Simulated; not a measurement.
# Ga₂HO (quartet): trial inputs and their diagnosis at a displaced geometry (v1)

4 inputs are run for Ga₂HO (quartet) as typed; the log has to tell whether the result can be used and what must change.

Program: an electronic-structure code, Gaussian basis. Level of theory: the settings change from run to run. These are calculated values, not measurements.

31 further runs of the same task are left out: 2 for a known fault of the program, 13 that didn't finish, 16 set aside as unsound or not needed.

### 1 What is computed

The geometry is a PBE0/def2-TZVP stationary point (not a proven minimum) with its atoms shifted at random (size 0.040 Å). No spin-orbit coupling is included. 

4 atoms, charge 0, spin multiplicity 4.

Atoms are counted from 1 here; the program's logs count them from 0.

Bond lengths: Ga1–Ga2 2.475 Å, Ga2–O3 1.807 Å, Ga2–H4 1.571 Å. Angles: Ga1–Ga2–O3 118.4°, Ga1–Ga2–H4 126.3°, O3–Ga2–H4 115.3°.

### 2 Input 1

Input file in.yaml:

```yaml
crystal:
  periodic: [false, false, false]
  atoms:
    - {symbol: Ga, position_ang: [-0.004090, -0.111449, 1.469801]}
    - {symbol: Ga, position_ang: [-0.004923, 0.332946, -0.965006]}
    - {symbol: O, position_ang: [0.043041, -1.075126, -2.095704]}
    - {symbol: H, position_ang: [-0.059736, 1.744052, -1.652692]}
basis:
  gaussian: {orbitals: STO-3G, fitting: {mean_field: def2-universal-jkfit}}
magnetization: {spin_polarized: false, initial_magnetization: 3}
correlation: {method: fic_mrcisd_q, electrons: outside_noble_gas}
```

Launch:

```sh
dft run in.yaml --threads 1 --pin off --events-out ev --progress --plain --max-ram 2393MiB
```

Standard output:

```text
Error: this correlation method needs an active space: name one as the reference
```

It took 0.03 s on 1 thread of Arm Neoverse N1, shared host.

Diagnosis: The run was refused. This method needs an active space and has none. Cure: add an active_space block.

### 3 Input 2

Input file in.yaml:

```yaml
crystal:
  periodic: [false, false, false]
  atoms:
    - {symbol: Ga, position_ang: [-0.004090, -0.111449, 1.469801]}
    - {symbol: Ga, position_ang: [-0.004923, 0.332946, -0.965006]}
    - {symbol: O, position_ang: [0.043041, -1.075126, -2.095704]}
    - {symbol: H, position_ang: [-0.059736, 1.744052, -1.652692]}
basis:
  gaussian: {orbitals: STO-3G}
magnetization: {spin_polarized: false, initial_magnetization: 3}
hamiltonian: {xc: {name: PBE}}
correlation: {method: qcisd_t, electrons: all}
accuracy: high
```

The command is unchanged.

Standard output:

```text
Error: YAML parse error: error: line 12 column 23: unknown variant `qcisd_t`, expected one of mp2, rpa, ccsd, ccsd_t, bccd, bccd_t, ccsdt, ccsdt_q, ccsdt_q_b, ccsdtq, fci, sc_nevpt2, fic_nevpt4_sd, fic_mrcisd_q, fic_mrcisd_q_relaxed
  --> <input>:12:23
   |
10 | magnetization: {spin_polarized: false, initial_magnetization: 3}
11 | hamiltonian: {xc: {name: PBE}}
12 | correlation: {method: qcisd_t, electrons: all}
   |                       ^ unknown variant `qcisd_t`, expected one of mp2, rpa, ccsd, ccsd_t, bccd, bccd_t, ccsdt, ccsdt_q, ccsdt_q_b, ccsdtq, fci, sc_nevpt2, fic_nevpt4_sd, fic_mrcisd_q, fic_mrcisd_q_relaxed
13 | accuracy: high
   |
```

It took 0.03 s on 1 thread of Arm Neoverse N1, shared host.

**Diagnosis.** The run was refused. The method's name isn't one that the program knows. To mend it, name one from the list in the message.

### 4 Input 3

Input file in.yaml:

```yaml
crystal:
  periodic: [false, false, false]
  atoms:
    - {symbol: Ga, position_ang: [-0.002164, -0.058979, 0.777819]}
    - {symbol: Ga, position_ang: [-0.002605, 0.176195, -0.510681]}
    - {symbol: O, position_ang: [0.022777, -0.568957, -1.109047]}
    - {symbol: H, position_ang: [-0.031612, 0.922952, -0.874605]}
basis:
  gaussian: {orbitals: STO-3G}
magnetization: {spin_polarized: false, initial_magnetization: 3}
correlation: {method: fic_mrcisd_q, electrons: valence, active_space: {window: {electrons: 7, orbitals: 6}, states: [{multiplicity: 4, weights: [1, 1, 1, 0.5]}], root: 2}}
```

Launched as before.

Standard output:

```text
Functional definition: HF
  name "HF"
  cite "Fock, Z. Phys. 61, 126 (1930) doi:10.1007/BF01340294"
  parent pbe
  exchange = exact_x
  correlation = 0
685 factors; integrals over basis functions are off by at most 4.3e-8 eV
mean field evaluation 1: about -105378.4390 eV, gradient 9.0e1 eV
mean field evaluation 2: about -105378.5760 eV, gradient 9.0e1 eV
mean field evaluation 4: about -105395.7108 eV, gradient 1.8e1 eV
mean field evaluation 8: about -105397.3650 eV, gradient 1.7e-1 eV
mean field evaluation 16: about -105397.2666 eV, gradient 1.7e0 eV
mean field evaluation 32: about -105393.6156 eV, gradient 6.3e0 eV
mean field evaluation 64: about -105393.9914 eV, gradient 1.3e1 eV
mean field -105397.36570326 eV, -3873.2817486945 hartree, gradient 2.3e-6 eV, S^2 3.750000; 9 other end points of the search recorded, 0 dependent functions left out
reference -105397.36570326 eV, -3873.2817486945 hartree; 37, 34 occupied and 5, 8 virtual orbitals, 685 factors
state -105397.64499708 eV, -3873.2920125531 hartree
state -105396.78694825 eV, -3873.2604798401 hartree
state -105396.16958640 eV, -3873.2377922107 hartree
state -105395.53976180 eV, -3873.2146465836 hartree
contracted CI cycle   1: correlation 0.00000000 eV, 0.0000000000 hartree, residual 1.47e1 eV
contracted CI cycle   2: correlation -3.18383896 eV, -0.1170039239 hartree, residual 3.62e0 eV
contracted CI cycle   3: correlation -3.50922217 eV, -0.1289615362 hartree, residual 1.40e0 eV
contracted CI cycle   4: correlation -3.55789827 eV, -0.1307503499 hartree, residual 6.85e-1 eV
contracted CI cycle   5: correlation -3.57094322 eV, -0.1312297429 hartree, residual 3.43e-1 eV
contracted CI cycle   6: correlation -3.57454114 eV, -0.1313619638 hartree, residual 1.72e-1 eV
contracted CI cycle   7: correlation -3.57534861 eV, -0.1313916378 hartree, residual 7.47e-2 eV
contracted CI cycle   8: correlation -3.57548080 eV, -0.1313964960 hartree, residual 3.21e-2 eV
contracted CI cycle   9: correlation -3.57550360 eV, -0.1313973338 hartree, residual 1.29e-2 eV
contracted CI cycle  10: correlation -3.57550744 eV, -0.1313974747 hartree, residual 5.61e-3 eV
contracted CI cycle  11: correlation -3.57550829 eV, -0.1313975060 hartree, residual 2.74e-3 eV
state -105397.64499708 eV, -3873.2920125531 hartree; corrected -105401.59414047 eV, -3873.4371408956 hartree
contracted CI cycle   1: correlation 0.00000000 eV, 0.0000000000 hartree, residual 1.49e1 eV
contracted CI cycle   2: correlation -3.43512212 eV, -0.1262384095 hartree, residual 4.01e0 eV
contracted CI cycle   3: correlation -3.81781624 eV, -0.1403021590 hartree, residual 1.61e0 eV
contracted CI cycle   4: correlation -3.88159189 eV, -0.1426458708 hartree, residual 7.76e-1 eV
contracted CI cycle   5: correlation -3.90001475 eV, -0.1433228986 hartree, residual 4.56e-1 eV
contracted CI cycle   6: correlation -3.90698875 eV, -0.1435791882 hartree, residual 2.62e-1 eV
contracted CI cycle   7: correlation -3.90876848 eV, -0.1436445922 hartree, residual 1.17e-1 eV
contracted CI cycle   8: correlation -3.90908510 eV, -0.1436562279 hartree, residual 5.13e-2 eV
contracted CI cycle   9: correlation -3.90914358 eV, -0.1436583768 hartree, residual 2.23e-2 eV
contracted CI cycle  10: correlation -3.90915472 eV, -0.1436587861 hartree, residual 9.74e-3 eV
contracted CI cycle  11: correlation -3.90915709 eV, -0.1436588735 hartree, residual 4.48e-3 eV
contracted CI cycle  12: correlation -3.90915764 eV, -0.1436588936 hartree, residual 2.40e-3 eV
state -105396.78694825 eV, -3873.2604798401 hartree; corrected -105401.21677254 eV, -3873.4232728802 hartree
contracted CI cycle   1: correlation 0.00000000 eV, 0.0000000000 hartree, residual 1.46e1 eV
contracted CI cycle   2: correlation -3.26409276 eV, -0.1199531963 hartree, residual 3.63e0 eV
contracted CI cycle   3: correlation -3.59558299 eV, -0.1321352377 hartree, residual 1.43e0 eV
contracted CI cycle   4: correlation -3.64688733 eV, -0.1340206375 hartree, residual 6.70e-1 eV
contracted CI cycle   5: correlation -3.65999362 eV, -0.1345022846 hartree, residual 3.50e-1 eV
contracted CI cycle   6: correlation -3.66382292 eV, -0.1346430088 hartree, residual 1.88e-1 eV
contracted CI cycle   7: correlation -3.66482359 eV, -0.1346797828 hartree, residual 8.89e-2 eV
contracted CI cycle   8: correlation -3.66502672 eV, -0.1346872478 hartree, residual 3.96e-2 eV
contracted CI cycle   9: correlation -3.66506518 eV, -0.1346886611 hartree, residual 1.71e-2 eV
contracted CI cycle  10: correlation -3.66507260 eV, -0.1346889338 hartree, residual 8.60e-3 eV
contracted CI cycle  11: correlation -3.66507471 eV, -0.1346890113 hartree, residual 4.32e-3 eV
contracted CI cycle  12: correlation -3.66507522 eV, -0.1346890302 hartree, residual 2.05e-3 eV
state -105396.16958640 eV, -3873.2377922107 hartree; corrected -105400.24608627 eV, -3873.3876008178 hartree
contracted CI cycle   1: correlation 0.00000000 eV, 0.0000000000 hartree, residual 1.48e1 eV
contracted CI cycle   2: correlation -3.68481154 eV, -0.1354143265 hartree, residual 4.37e0 eV
contracted CI cycle   3: correlation -4.12075846 eV, -0.1514350801 hartree, residual 1.73e0 eV
contracted CI cycle   4: correlation -4.20712046 eV, -0.1546088254 hartree, residual 8.96e-1 eV
contracted CI cycle   5: correlation -4.23494414 eV, -0.1556313265 hartree, residual 5.77e-1 eV
contracted CI cycle   6: correlation -4.24477561 eV, -0.1559926266 hartree, residual 2.97e-1 eV
contracted CI cycle   7: correlation -4.24697769 eV, -0.1560735513 hartree, residual 1.32e-1 eV
contracted CI cycle   8: correlation -4.24745206 eV, -0.1560909840 hartree, residual 7.28e-2 eV
contracted CI cycle   9: correlation -4.24761168 eV, -0.1560968501 hartree, residual 4.15e-2 eV
contracted CI cycle  10: correlation -4.24766219 eV, -0.1560987065 hartree, residual 2.25e-2 eV
contracted CI cycle  11: correlation -4.24767629 eV, -0.1560992244 hartree, residual 1.13e-2 eV
contracted CI cycle  12: correlation -4.24768025 eV, -0.1560993701 hartree, residual 6.52e-3 eV
contracted CI cycle  13: correlation -4.24768163 eV, -0.1560994206 hartree, residual 4.05e-3 eV
contracted CI cycle  14: correlation -4.24768213 eV, -0.1560994392 hartree, residual 2.50e-3 eV
contracted CI cycle  15: correlation -4.24768232 eV, -0.1560994461 hartree, residual 1.52e-3 eV
state -105395.53976180 eV, -3873.2146465836 hartree; corrected -105400.55610310 eV, -3873.3989937260 hartree
WARN: part of the search for orbitals was left unfinished (see `second_try_failure`), so a lower minimum may have been missed
WARN: the results are in doubt because the search for orbitals is unfinished: gradient 1.5e0 eV, tolerance 4.2e-6 eV
WARN: the results are in doubt because the orbitals' stability test didn't confirm a minimum
Total energy: -105400.24608627 eV, -3873.3876008178 hartree
In doubt: the search for orbitals is unfinished: gradient 1.5e0 eV, tolerance 4.2e-6 eV
In doubt: the orbitals' stability test didn't confirm a minimum
```

It took 30 s on 1 thread of Arm Neoverse N1, shared host.

**Diagnosis.** The run did not converge. The coordinates are scaled by the bohr-ångström factor. The shortest distance is 0.83 Å, against 1.57 Å in the geometry of step 1. Cure: restore the coordinates in ångström.

### 5 Input 4

Input file in.yaml:

```yaml
crystal:
  periodic: [false, false, false]
  atoms:
    - {symbol: Ga, position_ang: [-0.004090, -0.111449, 1.469801]}
    - {symbol: Ga, position_ang: [-0.004923, 0.332946, -0.965006]}
    - {symbol: O, position_ang: [0.043041, -1.075126, -2.095704]}
    - {symbol: H, position_ang: [-0.059736, 1.744052, -1.652692]}
basis:
  gaussian: {orbitals: cc-pVDZ}
magnetization: {spin_polarized: false, initial_magnetization: 3}
correlation: {method: sc_nevpt2, electrons: outside_noble_gas, active_space: {window: {electrons: 19, orbitals: 14}}}
accuracy: high
```

Same command.

Standard output:

```text
Functional definition: HF
  name "HF"
  cite "Fock, Z. Phys. 61, 126 (1930) doi:10.1007/BF01340294"
  parent pbe
  exchange = exact_x
  correlation = 0
1525 factors; integrals over basis functions are off by at most 4.6e-9 eV
mean field evaluation 1: about -106707.7946 eV, gradient 4.3e1 eV
mean field evaluation 2: about -106707.8253 eV, gradient 4.3e1 eV
mean field evaluation 4: about -106715.4258 eV, gradient 1.4e1 eV
mean field evaluation 8: about -106717.8372 eV, gradient 1.1e0 eV
mean field evaluation 16: about -106717.8928 eV, gradient 1.9e-2 eV
mean field evaluation 32: about -106717.7477 eV, gradient 2.2e0 eV
mean field evaluation 64: about -106717.5466 eV, gradient 3.4e-1 eV
mean field evaluation 96: about -106710.6697 eV, gradient 1.1e1 eV
mean field evaluation 128: about -106713.1528 eV, gradient 6.9e0 eV
mean field evaluation 160: about -106717.8922 eV, gradient 8.6e-2 eV
mean field evaluation 192: about -106717.8929 eV, gradient 1.3e-4 eV
mean field -106717.89285006 eV, -3921.8102262539 hartree, gradient 2.8e-8 eV, S^2 3.750000; 12 other end points of the search recorded, 0 dependent functions left out
reference -106717.89285006 eV, -3921.8102262539 hartree; 37, 34 occupied and 36, 39 virtual orbitals, 1525 factors
```

It took 2.8 min on 1 thread of Arm Neoverse N1, shared host.

Diagnosis: The run was cut at its time limit. The job is too large for the time given. Cure: a smaller basis or space, or a lower level; a longer limit helps only where the log shows it near its end.

### 6 How the runs ended

```csv
input,level,ended,cause,time
1,'fic_mrcisd_q'/STO-3G,refused,this method needs an active space and has none,0.03 s
2,'qcisd_t'/STO-3G,refused,the method's name isn't one that the program knows,0.03 s
3,"MRCISD+Q(7,6)/STO-3G",not converged,the coordinates are scaled by the bohr-ångström factor,30 s
4,"NEVPT2(19,14)/cc-pVDZ",cut at its time limit,the job is too large for the time given,2.8 min
```

2 refused, 1 not converged, 1 cut at its time limit.
